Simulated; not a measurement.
# C2H6FNOW: a spread of methods and bases, part 2 of 2

Gaussian basis; the settings change from run to run. Earlier steps stand in the parts before.

## 6. B97M-V/def2-mTZVPP

Options: atoms shaken by 0.08 Å, a grid of angular degree 47.

in.yaml reads:

```yaml
crystal:
  periodic: [false, false, false]
  atoms:
    - {symbol: C, position_ang: [-1.502539, -1.594542, 0.566294]}
    - {symbol: N, position_ang: [-0.578706, -0.450101, 0.713510]}
    - {symbol: W, position_ang: [-0.031711, 1.121835, 0.071560]}
    - {symbol: C, position_ang: [1.791356, 0.615216, -0.754606]}
    - {symbol: O, position_ang: [-0.951035, 1.776792, -1.200145]}
    - {symbol: F, position_ang: [0.295774, 2.388629, 1.558022]}
    - {symbol: H, position_ang: [-2.279995, -1.589138, -0.141106]}
    - {symbol: H, position_ang: [-0.791363, -2.429416, 0.586598]}
    - {symbol: H, position_ang: [-1.949365, -1.498096, 1.610705]}
    - {symbol: H, position_ang: [2.539053, 0.375778, -0.034511]}
    - {symbol: H, position_ang: [1.636798, -0.098305, -1.573581]}
    - {symbol: H, position_ang: [2.181795, 1.576201, -1.331843]}
basis:
  gaussian: {orbitals: def2-mTZVPP, final_grid: {core_spheres: 20, valence_spheres: 16, degree: 47}}
hamiltonian: {xc: {name: B97M-V}}
```

Run with:

```sh
> dft run in.yaml --threads 4 --pin off --events-out ev --progress --plain --max-ram 11315MiB
```

Standard output (excerpt; [...] marks lines left out):

```text
Functional definition: B97M-V
  name "B97M-V"
  cite "Mardirossian & Head-Gordon, J. Chem. Phys. 142, 074111 (2015) doi:10.1063/1.4907719"
  cite "Becke, J. Chem. Phys. 107, 8554 (1997) doi:10.1063/1.475007"
  cite "Vydrov & Van Voorhis, J. Chem. Phys. 133, 244103 (2010) doi:10.1063/1.3521275"
  # Of w^i u^j: cxij and so on, Table III.
[...]
  gx(w, u) = cx00 + cx01*u + cx02*u^2 + (cx10 + cx11*u)*w
  gss(w, u) = css00 + css02*u^2 + css10*w + (css32*w^3 + css42*w^4)*u^2
  gos(w, u) = cos00 + cos01*u + cos03*u^3 + cos10*w + cos32*w^3*u^2
[...]
      + integral(e_c_pw_mod_opposite_spin*gos(b97_w_opposite, b97_u_opposite)) + vv10(b, c)
1515 factors; their error is unknown
[...]
mean field -10255.36429636 eV, -376.8776865558 hartree, gradient 2.1e-5 eV, S^2 0.000000; 0 other end points of the search recorded, 0 dependent functions left out
reference -10255.36435897 eV, -376.8776888567 hartree; 28, 28 occupied and 148, 148 virtual orbitals, 1515 factors
Total energy: -10255.36435897 eV, -376.8776888567 hartree
```

It took 7.5 s on 4 threads of Arm Neoverse V2, shared host.

## 7. wB97M-V/def2-TZVPD

Set apart from the defaults: multiplicity 3, atoms shaken by 0.03 Å, finite nuclei.

in.yaml reads:

```yaml
crystal:
  periodic: [false, false, false]
  atoms:
    - {symbol: C, position_ang: [-1.453532, -1.577891, 0.685556]}
    - {symbol: N, position_ang: [-0.592686, -0.394576, 0.646278]}
    - {symbol: W, position_ang: [-0.092188, 1.090620, 0.092253]}
    - {symbol: C, position_ang: [1.789566, 0.684491, -0.783319]}
    - {symbol: O, position_ang: [-1.057298, 1.561185, -1.290186]}
    - {symbol: F, position_ang: [0.060276, 2.398056, 1.446378]}
    - {symbol: H, position_ang: [-2.253951, -1.490549, -0.132369]}
    - {symbol: H, position_ang: [-0.868494, -2.446497, 0.580186]}
    - {symbol: H, position_ang: [-1.910548, -1.611625, 1.628098]}
    - {symbol: H, position_ang: [2.546985, 0.332010, -0.068595]}
    - {symbol: H, position_ang: [1.793088, -0.081137, -1.581743]}
    - {symbol: H, position_ang: [2.266424, 1.583506, -1.230391]}
basis:
  gaussian: {orbitals: def2-TZVPD, nuclear_model: gaussian}
magnetization: {spin_polarized: true, initial_magnetization: 2}
hamiltonian: {xc: {name: wB97M-V}}
```

Same command.

Standard output (excerpt; [...] marks lines left out):

```text
Functional definition: wB97M-V
  name "wB97M-V"
  cite "Mardirossian & Head-Gordon, J. Chem. Phys. 144, 214110 (2016) doi:10.1063/1.4952647"
  cite "Becke, J. Chem. Phys. 107, 8554 (1997) doi:10.1063/1.475007"
  cite "Vydrov & Van Voorhis, J. Chem. Phys. 133, 244103 (2010) doi:10.1063/1.3521275"
  # Of w^i u^j: cxij and so on, Table III.
[...]
  gx(w, u) = 1 - cx + cx01*u + cx10*w
  gss(w, u) = css00 + css04*u^4 + css10*w + css20*w^2 + css43*w^4*u^3
  gos(w, u) = cos00 + cos10*w + (cos20 + cos21*u)*w^2 + (cos60 + cos61*u)*w^6
[...]
      + integral(e_c_pw_mod_opposite_spin*gos(b97_w_opposite, b97_u_opposite)) + vv10(b, c)
1600 factors; their error is unknown
527 factors; integrals over basis functions are off by at most 2.8e-5 eV
[...]
mean field -10248.75557609 eV, -376.6348205653 hartree, gradient 3.0e-5 eV, S^2 2.019586; 6 other end points of the search recorded, 0 dependent functions left out
reference -10248.75565789 eV, -376.6348235715 hartree; 29, 27 occupied and 259, 261 virtual orbitals, 1600 factors
Total energy: -10248.75565789 eV, -376.6348235715 hartree
```

It took 2 min on 4 threads of Arm Neoverse V2, shared host; peak memory 2.3 GiB.

⟨S²⟩ 2.020.

## 8. RPBE/def2-mTZVPP

Options: unrestricted orbitals, D3(BJ) dispersion.

in.yaml reads:

```yaml
crystal:
  periodic: [false, false, false]
  atoms:
    - {symbol: C, position_ang: [-1.460126, -1.561486, 0.679100]}
    - {symbol: N, position_ang: [-0.619648, -0.419518, 0.637230]}
    - {symbol: W, position_ang: [-0.084022, 1.129625, 0.049002]}
    - {symbol: C, position_ang: [1.801015, 0.682220, -0.793700]}
    - {symbol: O, position_ang: [-1.062811, 1.590885, -1.266890]}
    - {symbol: F, position_ang: [0.043916, 2.395297, 1.428656]}
    - {symbol: H, position_ang: [-2.219876, -1.534042, -0.109873]}
    - {symbol: H, position_ang: [-0.858809, -2.467000, 0.546996]}
    - {symbol: H, position_ang: [-1.960882, -1.634455, 1.649676]}
    - {symbol: H, position_ang: [2.471984, 0.315115, -0.011358]}
    - {symbol: H, position_ang: [1.726036, -0.084336, -1.566973]}
    - {symbol: H, position_ang: [2.223214, 1.587695, -1.241856]}
basis:
  gaussian: {orbitals: def2-mTZVPP}
magnetization: {spin_polarized: true, initial_magnetization: 0}
hamiltonian: {xc: {name: RPBE}, dispersion: d3bj}
output: {forces: true}
```

The command is unchanged.

Standard output (excerpt; [...] marks lines left out):

```text
Functional definition: RPBE
  name "RPBE"
  cite "Hammer, Hansen & Nørskov, Phys. Rev. B 59, 7413 (1999) doi:10.1103/PhysRevB.59.7413"
  cite "Perdew, Burke & Ernzerhof, Phys. Rev. Lett. 77, 3865 (1996) doi:10.1103/PhysRevLett.77.3865"
[...]
1515 factors; their error is unknown
[...]
mean field -10260.29036144 eV, -377.0587161083 hartree, gradient 5.3e-5 eV, S^2 0.000000; 0 other end points of the search recorded, 0 dependent functions left out
[...]
reference -10260.29040610 eV, -377.0587177495 hartree; 28, 28 occupied and 148, 148 virtual orbitals, 1515 factors
Total energy: -10262.02009504 eV, -377.1222826457 hartree
Atom 0 at    -1.460126    -1.561486     0.679100 Å, force    -0.095017    -0.001657    -0.073816 eV/Å
Atom 1 at    -0.619648    -0.419518     0.637230 Å, force    -0.087148    -0.927239     0.536575 eV/Å
Atom 2 at    -0.084022     1.129625     0.049002 Å, force     1.274298     0.098780     0.276270 eV/Å
Atom 3 at     1.801015     0.682220    -0.793700 Å, force    -0.002641    -0.024197    -0.035332 eV/Å
Atom 4 at    -1.062811     1.590885    -1.266890 Å, force    -1.091262     0.445937    -1.438649 eV/Å
Atom 5 at     0.043916     2.395297     1.428656 Å, force     0.038497     0.713982     0.799899 eV/Å
Atom 6 at    -2.219876    -1.534042    -0.109873 Å, force    -0.202588     0.006401    -0.210772 eV/Å
Atom 7 at    -0.858809    -2.467000     0.546996 Å, force     0.154047    -0.234834    -0.035750 eV/Å
Atom 8 at    -1.960882    -1.634455     1.649676 Å, force    -0.137528    -0.026322     0.252516 eV/Å
Atom 9 at     2.471984     0.315115    -0.011358 Å, force     0.116728    -0.084579     0.191277 eV/Å
Atom 10 at     1.726036    -0.084336    -1.566973 Å, force    -0.030870    -0.174894    -0.168856 eV/Å
Atom 11 at     2.223214     1.587695    -1.241856 Å, force     0.063484     0.208622    -0.093362 eV/Å
Dipole moment:     0.182464    -0.458193     0.097983 e Å
```

It took 3.7 s on 4 threads of Arm Neoverse V2, shared host.

Largest force 1.860 eV/Å, dipole 2.42 D, ⟨S²⟩ 0.000.

## 9. B3LYP/def2-SVP

Set apart from the defaults: unrestricted orbitals, coordinates scaled by 0.96, D3(BJ) dispersion.

in.yaml reads:

```yaml
crystal:
  periodic: [false, false, false]
  atoms:
    - {symbol: C, position_ang: [-1.401721, -1.499026, 0.651936]}
    - {symbol: N, position_ang: [-0.594862, -0.402737, 0.611741]}
    - {symbol: W, position_ang: [-0.080661, 1.084440, 0.047042]}
    - {symbol: C, position_ang: [1.728974, 0.654931, -0.761952]}
    - {symbol: O, position_ang: [-1.020298, 1.527250, -1.216214]}
    - {symbol: F, position_ang: [0.042159, 2.299485, 1.371510]}
    - {symbol: H, position_ang: [-2.131081, -1.472680, -0.105478]}
    - {symbol: H, position_ang: [-0.824456, -2.368320, 0.525116]}
    - {symbol: H, position_ang: [-1.882447, -1.569077, 1.583689]}
    - {symbol: H, position_ang: [2.373105, 0.302510, -0.010904]}
    - {symbol: H, position_ang: [1.656994, -0.080963, -1.504294]}
    - {symbol: H, position_ang: [2.134286, 1.524187, -1.192182]}
basis:
  gaussian: {orbitals: def2-SVP}
magnetization: {spin_polarized: true, initial_magnetization: 0}
hamiltonian: {xc: {name: B3LYP}, dispersion: d3bj}
```

The command is unchanged.

Standard output (excerpt; [...] marks lines left out):

```text
Functional definition: B3LYP
  name "B3LYP"
  cite "Stephens, Devlin, Chabalowski & Frisch, J. Phys. Chem. 98, 11623 (1994) doi:10.1021/j100096a001"
  cite "Becke, Phys. Rev. A 38, 3098 (1988) doi:10.1103/PhysRevA.38.3098"
  cite "Lee, Yang & Parr, Phys. Rev. B 37, 785 (1988) doi:10.1103/PhysRevB.37.785"
  cite "Vosko, Wilk & Nusair, Can. J. Phys. 58, 1200 (1980) doi:10.1139/p80-159"
[...]
1309 factors; integrals over basis functions are off by at most 1.3e-3 eV
[...]
mean field -10248.24763524 eV, -376.6161540833 hartree, gradient 2.4e-5 eV, S^2 0.000000; 0 other end points of the search recorded, 0 dependent functions left out
reference -10248.24795126 eV, -376.6161656969 hartree; 28, 28 occupied and 104, 104 virtual orbitals, 1309 factors
Total energy: -10248.75752783 eV, -376.6348922904 hartree
```

Run time: 3.1 s. Hardware: 4 threads of Arm Neoverse V2, shared host.

⟨S²⟩ 0.000.

## 10. B97/def2-mTZVP

This run has density fitting with def2-universal-jkfit, high accuracy.

in.yaml reads:

```yaml
crystal:
  periodic: [false, false, false]
  atoms:
    - {symbol: C, position_ang: [-1.460126, -1.561486, 0.679100]}
    - {symbol: N, position_ang: [-0.619648, -0.419518, 0.637230]}
    - {symbol: W, position_ang: [-0.084022, 1.129625, 0.049002]}
    - {symbol: C, position_ang: [1.801015, 0.682220, -0.793700]}
    - {symbol: O, position_ang: [-1.062811, 1.590885, -1.266890]}
    - {symbol: F, position_ang: [0.043916, 2.395297, 1.428656]}
    - {symbol: H, position_ang: [-2.219876, -1.534042, -0.109873]}
    - {symbol: H, position_ang: [-0.858809, -2.467000, 0.546996]}
    - {symbol: H, position_ang: [-1.960882, -1.634455, 1.649676]}
    - {symbol: H, position_ang: [2.471984, 0.315115, -0.011358]}
    - {symbol: H, position_ang: [1.726036, -0.084336, -1.566973]}
    - {symbol: H, position_ang: [2.223214, 1.587695, -1.241856]}
basis:
  gaussian: {orbitals: def2-mTZVP, fitting: {mean_field: def2-universal-jkfit}}
hamiltonian: {xc: {name: B97}}
accuracy: high
```

The command is unchanged.

Standard output (excerpt; [...] marks lines left out):

```text
Functional definition: B97
  name "B97"
  cite "Becke, J. Chem. Phys. 107, 8554 (1997) doi:10.1063/1.475007"
[...]
      + integral(e_c_pw_opposite_spin*poly(b97_u_opposite, cos0, cos1, cos2))
716 factors; integrals over basis functions are off by at most 1.6e0 eV
[...]
mean field -10255.17069397 eV, -376.8705717990 hartree, gradient 2.9e-8 eV, S^2 0.000000; 0 other end points of the search recorded, 0 dependent functions left out
reference -10255.17069710 eV, -376.8705719139 hartree; 28, 28 occupied and 126, 126 virtual orbitals, 716 factors
Total energy: -10255.17069710 eV, -376.8705719139 hartree
```

Run time: 13 s. Hardware: 4 threads of Arm Neoverse V2, shared host; peak memory 0.66 GiB.

## 11. All runs side by side

```csv
level,charge,multiplicity,geometry,functions,energy (eV),time
r2SCAN/x2c-TZVPPall,0,1,shaken,336,-447782.583,13 s
PBE0/def2-TZVPP,0,1,relaxed,295,-10249.993,10 s
wB97X/def2-SVPD,0,1,shaken,189,-10240.560,3.1 s
LC-wPBE/def2-SVP,0,1,"shaken, point charge",132,-10233.543,2.2 s
B97M-V/def2-mTZVPP,0,1,shaken,176,-10255.364,7.5 s
wB97M-V/def2-TZVPD,0,3,shaken,288,-10248.756,2 min
RPBE/def2-mTZVPP,0,1,relaxed,176,-10262.020,3.7 s
B3LYP/def2-SVP,0,1,scaled,132,-10248.758,3.1 s
B97/def2-mTZVP,0,1,relaxed,154,-10255.171,13 s
```

## 12. What came out

This closing draws on all 2 parts.

```
                                         quantity                      value
                                             runs                          9
                                         quickest    LC-wPBE/def2-SVP, 2.2 s
                                          slowest  wB97M-V/def2-TZVPD, 2 min
spread of total energies, same state and geometry                    12.0 eV
                  dipole, same state and geometry             2.42 to 2.49 D
```

What this shows: Run time spans a factor of 56, from LC-wPBE/def2-SVP to wB97M-V/def2-TZVPD. The jobs differ in tasks and options as well as level. The totals spread over 12 eV; they can't be compared across methods or bases. At the PBE0-D4/def2-TZVP geometry and in the same state, the sound runs without point charges leave forces up to 1.86 eV/Å (RPBE/def2-mTZVPP).
